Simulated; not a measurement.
# MgPd: further runs on the relaxed cell

The task, for MgPd: see whether it has a gap, which orbitals make up the states near it and how charge is shared, compare with the cell as listed and measure the bulk modulus from energies at several volumes.

Method: DFT PBE, scalar-relativistic, plane waves, PAW.

1 further run of the same task is left out (set aside as unsound or not needed).

### 1 The structure to begin with

The structure is cubic, space group Pm-3m (No. 221). The conventional cell has a = 3.186 Å, b = 3.186 Å, c = 3.186 Å, α = 90.00°, β = 90.00°, γ = 90.00°. Mg (site symmetry m-3m) has 8 Pd at 2.76 Å as nearest neighbours. Around Pd (site symmetry m-3m) lie 8 Mg at 2.76 Å.

As a file:

```cif
data_structure
_symmetry_space_group_name_H-M 'Pm-3m'
_symmetry_Int_Tables_number 221
_cell_length_a 3.1861
_cell_length_b 3.1861
_cell_length_c 3.1861
_cell_angle_alpha 90.000
_cell_angle_beta 90.000
_cell_angle_gamma 90.000
_cell_volume 32.34
loop_
_atom_site_label
_atom_site_type_symbol
_atom_site_symmetry_multiplicity
_atom_site_Wyckoff_symbol
_atom_site_fract_x
_atom_site_fract_y
_atom_site_fract_z
_atom_site_occupancy
Mg1 Mg 1 a 0.00000 0.00000 0.00000 1
Pd1 Pd 1 b 0.50000 0.50000 0.50000 1
```

This cell was relaxed beforehand with the same method: volume 16.17 Å³/atom, gap on the mesh none (metal).

### 2 Bands, states and charges

The input, input.yaml:

```yaml
crystal:
  lattice:
    - [3.186060122, 0.0, 0.0]
    - [0.0, 3.186060122, 0.0]
    - [0.0, 0.0, 3.186060122]
  atoms:
    - { symbol: Mg, position: [0.0, 0.0, 0.0] }
    - { symbol: Pd, position: [0.5, 0.5, 0.5] }
basis:
  ecutwfc: 420
kpoints:
  mp_grid: { grid: [14, 14, 14] }
  band_path:
    path:
      - [[0.0, 0.0, 0.0], [0.0, 0.5, 0.0], [0.5, 0.5, 0.0], [0.0, 0.0, 0.0], [0.5, 0.5, 0.5], [0.0, 0.5, 0.0]]
      - [[0.5, 0.5, 0.5], [0.5, 0.5, 0.0]]
    npoints: 14
hamiltonian:
  xc: pbe
scf:
  occupations: { method: gaussian, width: 0.1 }
  n_extra_bands: 6
output:
  forces: true
  stress: true
  eigenvalues: true
  populations: true
  dos: { projected: true, de: 0.02, nscf_kmesh: { grid: [21, 21, 21] } }
  bader: true
  write_density: true
  write_potential: true
  elf: true
  volumetric_format: npy
```

Run with:

```bash
> dft run input.yaml --threads 1 --pin off --max-ram 2560MiB --backend cpu --events-out ev --progress --plain --runs-dir out
```

Standard output (excerpt; [...] marks lines left out):

```text
Warning: RAYON_NUM_THREADS=1 ignored (pool sized by the plan → 1); use --threads N
scf.n_extra_bands = 6 over 14 filled bands (N_el = 28.0): the run solves 20 bands
[...]
Pseudopotentials: kind: paw
Pseudopotential: Mg, paw, valence charge 10, recommended cutoff 420 eV (normal), Mg.paw
Pseudopotential: Pd, paw, valence charge 18, recommended cutoff 420 eV (normal), Pd.paw
Functional definition: PBE
[...]
Crystal: 2 atoms, lattice volume = 32.342 Å³
Basis set: ecut = 420 eV, 619 PW (Γ), exchange–correlation on 48×48×48 points (8 copies of the dense FFT grid, shifted against one another)
Bands: 20, of which v1, the nominal top of the filled ones, is band 14 counted from 1 (13 counted from 0)
Symmetry: 48 space group operations
Space group: Pm-3m (ITA 221), of the structure as read, at distance tolerance 3.2e-5 Å
k-points: 120 of 2744
[...]
SCF iter   1: F=—  HF=-8898.101121 eV  |F-HF|=—  |Δ(HF+E_count)|=         —  Δρ=1.37e-3  dr2=5.22e-4  ethr=1.77e-3  ⟨swp⟩=5.0  Hψ=11362  notcnv=0  defer=25
[...]
SCF iter   6: F=-8898.101171 eV  HF=-8898.101171 eV  |F-HF|=3.24e-10  |Δ(HF+E_count)|=   1.08e-9  Δρ=1.22e-6  dr2=4.53e-10  ethr=9.11e-12  ⟨swp⟩=7.5  Hψ=13386  notcnv=0
[...]
NSCF: frozen V_eff on 86 k-points
NSCF: frozen V_eff on 286 k-points
SCF converged after 6 iterations
Free energy (F): -8898.101171 eV
[...]
E sigma→0 (E₀):  -8898.099135 eV
Entropy (-TS):   -0.004072 eV (-2.036 meV/atom)
Fermi energy:    13.272870 eV
[...]
--- Forces (eV/Å), atoms counted from 1 ---
  atom   1  Mg    -0.00000000    -0.00000000     0.00000000
  atom   2  Pd     0.00000000     0.00000000    -0.00000000
[...]
--- Stress (GPa, compression-positive) ---
       -0.026497      -0.000000       0.000000
        0.000000      -0.026497       0.000000
        0.000000       0.000000      -0.026497
  P = ⅓ Tr σ = -0.0265 GPa (-0.265 kbar)
--- Band table (eV; the first three rows and the last of 120) ---
  k-point 0: bands = ["-71.1148", "-61.8317", "-36.8382", "-36.8382", "-36.8382", "-28.5785", "-28.5785", "-28.5785", "5.7779", "9.3466", "9.3466", "11.2403", "11.2403", "11.2403", "20.2054", "20.2054", "20.2054", "22.9418", "22.9418", "27.2271"]
[...]
--- Löwdin populations: 2 sites ---
  site symbol       q [e]
     0     Mg      9.4465
     1     Pd     17.7359
  spilling = 0.029199 (of n_electrons = 28.000000)
--- Bader charges: 2 sites ---
  site symbol  charge [e]  shift [e]
     0     Mg      1.5309     0.0000
     1     Pd     -1.5309     0.0000
  estimated error of the sums over rays = 1.0e-4 e
```

Run time: 37 s. Hardware: 1 thread of Intel Xeon at 2.50GHz (Skylake/Cascade Lake), shared host; peak memory 0.39 GiB.

By site:

```tsv
atom	Löwdin electrons	Bader charge (e)	Bader volume (Å³)
Mg1	9.45	+1.53	5.9
Pd2	17.74	-1.53	26.4
```

The Löwdin counts miss 0.82 of the 28 electrons, which the atomic orbitals do not span, so they are no charges.

From bands.tsv, the levels nearest the Fermi level at the path's corners, in eV from the Fermi level:

```tsv
point	band 11	band 12	band 13	band 14	band 15	band 16	band 17	band 18
Γ	-3.93	-2.03	-2.03	-2.03	6.93	6.93	6.93	9.67
X	-3.38	-2.77	-2.77	-1.94	-0.32	8.46	10.26	10.26
M	-2.65	-2.65	-1.35	-0.23	-0.23	2.57	5.00	13.02
Γ	-3.93	-2.03	-2.03	-2.03	6.93	6.93	6.93	9.67
R	-4.11	-1.31	-1.31	3.42	3.42	3.42	6.11	6.94
X	-3.38	-2.77	-2.77	-1.94	-0.32	8.46	10.26	10.26
R	-4.11	-1.31	-1.31	3.42	3.42	3.42	6.11	6.94
M	-2.65	-2.65	-1.35	-0.23	-0.23	2.57	5.00	13.02
```

States per cell in windows of 1 eV, from dos.tsv and pdos.tsv (zero at the Fermi level):

```
from  to  total  Mg 3s  Pd 4d
  -7  -6   0.21   0.19   0.01
  -6  -5   0.41   0.30   0.07
  -5  -4   1.39   0.36   0.95
  -4  -3   3.69   0.09   3.43
  -3  -2   4.70   0.13   4.46
  -2  -1   1.01   0.20   0.69
  -1   0   0.53   0.10   0.12
   0   1   0.72   0.06   0.10
   1   2   0.56   0.04   0.04
   2   3   0.45   0.01   0.02
   3   4   0.49   0.02   0.01
   4   5   0.66   0.04   0.02
   5   6   0.75   0.16   0.02
```

A further 16 or so states lie below the table's range.

Density in a lattice plane of the grid's cell (edges 3.19 and 3.19 Å, at 0.000 of the third edge), which holds Mg.

Ten even steps from '0' (0.11 e/Å³) to '9' (31.42 e/Å³):
```
764210000000000000001246
432100000000000000000123
111000000000000000000011
000000000000000000000000
000000000000000000000000
000000000000000000000000
000000000000000000000000
000000000000000000000000
000000000000000000000000
000000000000000000000000
000000000000000000000000
000000000000000000000000
000000000000000000000000
000000000000000000000000
000000000000000000000000
000000000000000000000000
111000000000000000000011
432100000000000000000123
764210000000000000001246
985210000000000000001258
```
Columns run along the first of these edges and rows up along the second, over one cell in 24 and 20 even steps from the bottom left corner. Atoms in the plane (fractional): Mg at (0.00, 0.00).

ELF in the same plane.

Ten even steps from ' ' (0.04) to '@' (0.43):
```
++**##@@%%++    ..--**######**--..    ++%%@@##**
%%%%@@@@**--    ::==**######**==::    --**@@@@%%
@@%%%%**--..  ..--++##########++--..  ..--**%%%%
****==::..    ::==**##########**==::    ..::==**
....      ..::==**##############**==::..      ..
      ..::--++**####**********####**++--::..    
::::::--==++**####**************####**++==--::::
==++++****######********++********######****++++
**############******++++++++++******############
##############******++++++++++******############
**############******++++++++++******############
==++++****######********++********######****++++
::::::--==++**####**************####**++==--::::
      ..::--++**####**********####**++--::..    
....      ..::==**##############**==::..      ..
****==::..    ::==**##########**==::    ..::==**
@@%%%%**--..  ..--++##########++--..  ..--**%%%%
%%%%@@@@**--    ::==**######**==::    --**@@@@%%
++**##@@%%++    ..--**######**--..    ++%%@@##**
--==**@@%%++..  ..--++######++--..  ..++%%@@**==
```
Columns run along the first of these edges and rows up along the second, over one cell in 24 and 20 even steps from the bottom left corner. Atoms in the plane (fractional): Mg at (0.00, 0.00).

Both are smooth fields of the valence electrons: close to the nuclei they are not physical.

### 3 Back to the database's cell

The input, input.yaml:

```yaml
crystal:
  lattice:
    - [3.16, 0.0, 0.0]
    - [0.0, 3.16, 0.0]
    - [0.0, 0.0, 3.16]
  atoms:
    - { symbol: Mg, position: [0.0, 0.0, 0.0] }
    - { symbol: Pd, position: [0.5, 0.5, 0.5] }
basis:
  ecutwfc: 420
kpoints:
  mp_grid: { grid: [14, 14, 14] }
hamiltonian:
  xc: pbe
scf:
  occupations: { method: gaussian, width: 0.1 }
output:
  forces: true
  stress: true
  eigenvalues: true
  populations: true
  write_density: true
  write_potential: true
  elf: true
  volumetric_format: npy
```

Run with:

```bash
> dft run input.yaml --threads 1 --pin off --max-ram 2560MiB --backend cpu --events-out ev --progress --plain --runs-dir out
```

Standard output (excerpt; [...] marks lines left out):

```text
[...]
SCF converged after 6 iterations
Free energy (F): -8898.095457 eV
[...]
E sigma→0 (E₀):  -8898.093644 eV
Entropy (-TS):   -0.003626 eV (-1.813 meV/atom)
Fermi energy:    13.708383 eV
[...]
--- Forces (eV/Å), atoms counted from 1 ---
  atom   1  Mg     0.00000000     0.00000000     0.00000000
  atom   2  Pd     0.00000000     0.00000000     0.00000000
[...]
--- Stress (GPa, compression-positive) ---
        2.407597       0.000000      -0.000000
        0.000000       2.407597       0.000000
       -0.000000       0.000000       2.407597
  P = ⅓ Tr σ = 2.4076 GPa (24.076 kbar)
--- Band table (eV; the first three rows and the last of 120) ---
  k-point 0: bands = ["-70.7528", "-61.3605", "-36.4751", "-36.4751", "-36.4751", "-28.1066", "-28.1066", "-28.1066", "6.0664", "9.6474", "9.6474", "11.6214", "11.6214", "11.6214", "20.7427", "20.7427", "20.7427", "23.4921"]
[...]
--- Löwdin populations: 2 sites ---
  site symbol       q [e]
     0     Mg      9.4508
     1     Pd     17.7372
  spilling = 0.028999 (of n_electrons = 28.000000)
```

Wall time 8.9 s (1 thread of Intel Xeon at 2.50GHz (Skylake/Cascade Lake), shared host); peak memory 0.37 GiB.

Site by site:

```tsv
atom	Löwdin electrons
Mg1	9.45
Pd2	17.74
```

The Löwdin counts miss 0.81 of the 28 electrons, which the atomic orbitals do not span, so they are no charges.

Density in a lattice plane of the grid's cell (edges 3.16 and 3.16 Å, at 0.000 of the third edge), which holds Mg.

Values in e/Å³, 12 rows by 12 columns:
```
19.00 11.27  2.55  0.21  0.13  0.12  0.12  0.12  0.13  0.21  2.55 11.27
 4.44  2.55  0.62  0.16  0.13  0.13  0.13  0.13  0.13  0.16  0.62  2.55
 0.27  0.21  0.16  0.14  0.14  0.15  0.15  0.15  0.14  0.14  0.16  0.21
 0.13  0.13  0.13  0.14  0.16  0.17  0.17  0.17  0.16  0.14  0.13  0.13
 0.12  0.12  0.13  0.15  0.17  0.18  0.19  0.18  0.17  0.15  0.13  0.12
 0.12  0.12  0.13  0.15  0.17  0.19  0.19  0.19  0.17  0.15  0.13  0.12
 0.12  0.12  0.13  0.15  0.17  0.18  0.19  0.18  0.17  0.15  0.13  0.12
 0.13  0.13  0.13  0.14  0.16  0.17  0.17  0.17  0.16  0.14  0.13  0.13
 0.27  0.21  0.16  0.14  0.14  0.15  0.15  0.15  0.14  0.14  0.16  0.21
 4.44  2.55  0.62  0.16  0.13  0.13  0.13  0.13  0.13  0.16  0.62  2.55
19.00 11.27  2.55  0.21  0.13  0.12  0.12  0.12  0.13  0.21  2.55 11.27
31.42 19.00  4.44  0.27  0.13  0.12  0.12  0.12  0.13  0.27  4.44 19.00
```
Columns run along the first of these edges and rows up along the second, over one cell in 12 and 12 even steps from the bottom left corner. Atoms in the plane (fractional): Mg at (0.00, 0.00).

ELF in the same plane.

Values, 12 rows by 12 columns:
```
0.31 0.38 0.32 0.07 0.12 0.29 0.34 0.29 0.12 0.07 0.32 0.38
0.38 0.32 0.16 0.05 0.19 0.32 0.35 0.32 0.19 0.05 0.16 0.32
0.10 0.07 0.05 0.14 0.29 0.33 0.33 0.33 0.29 0.14 0.05 0.07
0.09 0.12 0.19 0.29 0.32 0.31 0.30 0.31 0.32 0.29 0.19 0.12
0.26 0.29 0.32 0.33 0.31 0.28 0.28 0.28 0.31 0.33 0.32 0.29
0.33 0.34 0.35 0.33 0.30 0.28 0.27 0.28 0.30 0.33 0.35 0.34
0.26 0.29 0.32 0.33 0.31 0.28 0.28 0.28 0.31 0.33 0.32 0.29
0.09 0.12 0.19 0.29 0.32 0.31 0.30 0.31 0.32 0.29 0.19 0.12
0.10 0.07 0.05 0.14 0.29 0.33 0.33 0.33 0.29 0.14 0.05 0.07
0.38 0.32 0.16 0.05 0.19 0.32 0.35 0.32 0.19 0.05 0.16 0.32
0.31 0.38 0.32 0.07 0.12 0.29 0.34 0.29 0.12 0.07 0.32 0.38
0.18 0.31 0.38 0.10 0.09 0.26 0.33 0.26 0.09 0.10 0.38 0.31
```
Columns run along the first of these edges and rows up along the second, over one cell in 12 and 12 even steps from the bottom left corner. Atoms in the plane (fractional): Mg at (0.00, 0.00).

Both are smooth fields of the valence electrons: close to the nuclei they are not physical.

### 4 Volume × 0.97

The input, input.yaml:

```yaml
crystal:
  lattice:
    - [3.1538754961, 0.0, 0.0]
    - [0.0, 3.1538754961, 0.0]
    - [0.0, 0.0, 3.1538754961]
  atoms:
    - { symbol: Mg, position: [0.0, 0.0, 0.0] }
    - { symbol: Pd, position: [0.5, 0.5, 0.5] }
basis:
  ecutwfc: 420
kpoints:
  mp_grid: { grid: [14, 14, 14] }
hamiltonian:
  xc: pbe
scf:
  occupations: { method: gaussian, width: 0.1 }
output:
  forces: true
  stress: true
  eigenvalues: true
```

Run with:

```bash
> dft run input.yaml --threads 1 --pin off --max-ram 2560MiB --backend cpu --events-out ev --progress --plain --runs-dir out
```

Standard output (excerpt; [...] marks lines left out):

```text
Warning: RAYON_NUM_THREADS=1 ignored (pool sized by the plan → 1); use --threads N
[...]
[... 4 set-up lines as earlier in the session ...]
[...]
Crystal: 2 atoms, lattice volume = 31.371 Å³
Basis set: ecut = 420 eV, 619 PW (Γ), exchange–correlation on 48×48×48 points (8 copies of the dense FFT grid, shifted against one another)
Bands: 18, of which v1, the nominal top of the filled ones, is band 14 counted from 1 (13 counted from 0)
[... 2 set-up lines as earlier in the session ...]
k-points: 120 of 2744
[...]
SCF iter   1: F=—  HF=-8898.091953 eV  |F-HF|=—  |Δ(HF+E_count)|=         —  Δρ=1.30e-3  dr2=4.31e-4  ethr=1.77e-3  ⟨swp⟩=5.1  Hψ=10097  notcnv=0
[...]
SCF iter   6: F=-8898.092352 eV  HF=-8898.092352 eV  |F-HF|=2.09e-10  |Δ(HF+E_count)|=  7.37e-10  Δρ=9.60e-7  dr2=2.79e-10  ethr=7.79e-12  ⟨swp⟩=2.3  Hψ=6672  notcnv=0
[...]
SCF converged after 6 iterations
Free energy (F): -8898.092352 eV
[...]
E sigma→0 (E₀):  -8898.090592 eV
Entropy (-TS):   -0.003520 eV (-1.760 meV/atom)
Fermi energy:    13.813058 eV
[...]
--- Forces (eV/Å), atoms counted from 1 ---
  atom   1  Mg    -0.00000000     0.00000000     0.00000000
  atom   2  Pd     0.00000000     0.00000000    -0.00000000
[...]
--- Stress (GPa, compression-positive) ---
        3.024119       0.000000      -0.000000
       -0.000000       3.024119       0.000000
        0.000000       0.000000       3.024119
  P = ⅓ Tr σ = 3.0241 GPa (30.241 kbar)
--- Band table (eV; the first three rows and the last of 120) ---
  k-point 0: bands = ["-70.6658", "-61.2481", "-36.3879", "-36.3879", "-36.3879", "-27.9940", "-27.9940", "-27.9940", "6.1358", "9.7195", "9.7195", "11.7129", "11.7129", "11.7129", "20.8715", "20.8715", "20.8715", "23.6239"]
[...]
```

Run time: 6.6 s. Hardware: 1 thread of Intel Xeon at 2.50GHz (Skylake/Cascade Lake), shared host; peak memory 0.36 GiB.

### 5 The cell scaled to 1.03 of its volume

Changes to input.yaml since step 4:

```diff
@@ -2,5 +2,5 @@
   lattice:
-    - [3.1538754961, 0.0, 0.0]
-    - [0.0, 3.1538754961, 0.0]
-    - [0.0, 0.0, 3.1538754961]
+    - [3.2176073234, 0.0, 0.0]
+    - [0.0, 3.2176073234, 0.0]
+    - [0.0, 0.0, 3.2176073234]
   atoms:
```

Run with:

```bash
> dft run input.yaml --threads 1 --pin off --max-ram 2560MiB --backend cpu --events-out ev --progress --plain --runs-dir out
```

Standard output (excerpt; [...] marks lines left out):

```text
Warning: RAYON_NUM_THREADS=1 ignored (pool sized by the plan → 1); use --threads N
[...]
[... 4 set-up lines as earlier in the session ...]
[...]
Crystal: 2 atoms, lattice volume = 33.312 Å³
Basis set: ecut = 420 eV, 619 PW (Γ), exchange–correlation on 48×48×48 points (8 copies of the dense FFT grid, shifted against one another)
Bands: 18, of which v1, the nominal top of the filled ones, is band 14 counted from 1 (13 counted from 0)
[... 2 set-up lines as earlier in the session ...]
k-points: 120 of 2744
[...]
SCF iter   1: F=—  HF=-8898.092609 eV  |F-HF|=—  |Δ(HF+E_count)|=         —  Δρ=1.43e-3  dr2=6.11e-4  ethr=1.77e-3  ⟨swp⟩=5.0  Hψ=10037  notcnv=0
[...]
SCF iter   6: F=-8898.093002 eV  HF=-8898.093002 eV  |F-HF|=2.89e-10  |Δ(HF+E_count)|=   1.75e-9  Δρ=1.05e-6  dr2=3.74e-10  ethr=1.06e-11  ⟨swp⟩=2.3  Hψ=7054  notcnv=0
[...]
SCF converged after 6 iterations
Free energy (F): -8898.093002 eV
[...]
E sigma→0 (E₀):  -8898.090717 eV
Entropy (-TS):   -0.004570 eV (-2.285 meV/atom)
Fermi energy:    12.766163 eV
[...]
--- Forces (eV/Å), atoms counted from 1 ---
  atom   1  Mg    -0.00000000     0.00000000     0.00000000
  atom   2  Pd     0.00000000    -0.00000000    -0.00000000
[...]
--- Stress (GPa, compression-positive) ---
       -2.599465       0.000000       0.000000
       -0.000000      -2.599465       0.000000
        0.000000       0.000000      -2.599465
  P = ⅓ Tr σ = -2.5995 GPa (-25.995 kbar)
--- Band table (eV; the first three rows and the last of 120) ---
  k-point 0: bands = ["-71.5360", "-62.3865", "-37.2607", "-37.2607", "-37.2607", "-29.1340", "-29.1340", "-29.1340", "5.4429", "8.9952", "8.9952", "10.7964", "10.7964", "10.7964", "19.5771", "19.5771", "19.5771", "22.2973"]
[...]
```

Wall time 6.5 s (1 thread of Intel Xeon at 2.50GHz (Skylake/Cascade Lake), shared host); peak memory 0.36 GiB.

### 6 Volume × 0.94

Changes to input.yaml since step 5:

```diff
@@ -2,5 +2,5 @@
   lattice:
-    - [3.2176073234, 0.0, 0.0]
-    - [0.0, 3.2176073234, 0.0]
-    - [0.0, 0.0, 3.2176073234]
+    - [3.121020237, 0.0, 0.0]
+    - [0.0, 3.121020237, 0.0]
+    - [0.0, 0.0, 3.121020237]
   atoms:
```

Run with:

```bash
> dft run input.yaml --threads 1 --pin off --max-ram 2560MiB --backend cpu --events-out ev --progress --plain --runs-dir out
```

Standard output (excerpt; [...] marks lines left out):

```text
[...]
SCF converged after 6 iterations
Free energy (F): -8898.063398 eV
[...]
E sigma→0 (E₀):  -8898.061916 eV
Entropy (-TS):   -0.002963 eV (-1.481 meV/atom)
Fermi energy:    14.390334 eV
[...]
--- Forces (eV/Å), atoms counted from 1 ---
  atom   1  Mg    -0.00000000     0.00000000     0.00000000
  atom   2  Pd     0.00000000     0.00000000     0.00000000
[...]
--- Stress (GPa, compression-positive) ---
        6.642813      -0.000000       0.000000
       -0.000000       6.642813       0.000000
        0.000000       0.000000       6.642813
  P = ⅓ Tr σ = 6.6428 GPa (66.428 kbar)
--- Band table (eV; the first three rows and the last of 120) ---
  k-point 0: bands = ["-70.1863", "-60.6335", "-35.9070", "-35.9070", "-35.9070", "-27.3785", "-27.3785", "-27.3785", "6.5191", "10.1158", "10.1158", "12.2171", "12.2171", "12.2171", "21.5790", "21.5790", "21.5790", "24.3470"]
[...]
```

Wall time 6.4 s (1 thread of Intel Xeon at 2.50GHz (Skylake/Cascade Lake), shared host); peak memory 0.36 GiB.

### 7 The cell scaled to 1.06 of its volume

Changes to input.yaml since step 6:

```diff
@@ -2,5 +2,5 @@
   lattice:
-    - [3.121020237, 0.0, 0.0]
-    - [0.0, 3.121020237, 0.0]
-    - [0.0, 0.0, 3.121020237]
+    - [3.2485477534, 0.0, 0.0]
+    - [0.0, 3.2485477534, 0.0]
+    - [0.0, 0.0, 3.2485477534]
   atoms:
```

Run with:

```bash
> dft run input.yaml --threads 1 --pin off --max-ram 2560MiB --backend cpu --events-out ev --progress --plain --runs-dir out
```

Standard output (excerpt; [...] marks lines left out):

```text
[...]
SCF converged after 6 iterations
Free energy (F): -8898.070499 eV
[...]
E sigma→0 (E₀):  -8898.068001 eV
Entropy (-TS):   -0.004997 eV (-2.498 meV/atom)
Fermi energy:    12.289762 eV
[...]
--- Forces (eV/Å), atoms counted from 1 ---
  atom   1  Mg    -0.00000000     0.00000000     0.00000000
  atom   2  Pd     0.00000000    -0.00000000    -0.00000000
[...]
--- Stress (GPa, compression-positive) ---
       -4.770931       0.000000       0.000000
       -0.000000      -4.770931       0.000000
        0.000000       0.000000      -4.770931
  P = ⅓ Tr σ = -4.7709 GPa (-47.709 kbar)
--- Band table (eV; the first three rows and the last of 120) ---
  k-point 0: bands = ["-71.9320", "-62.9147", "-37.6582", "-37.6582", "-37.6582", "-29.6628", "-29.6628", "-29.6628", "5.1288", "8.6632", "8.6632", "10.3786", "10.3786", "10.3786", "18.9828", "18.9828", "18.9828", "21.6871"]
[...]
```

Wall time 6.7 s (1 thread of Intel Xeon at 2.50GHz (Skylake/Cascade Lake), shared host); peak memory 0.36 GiB.

[end of part 1 of 2]
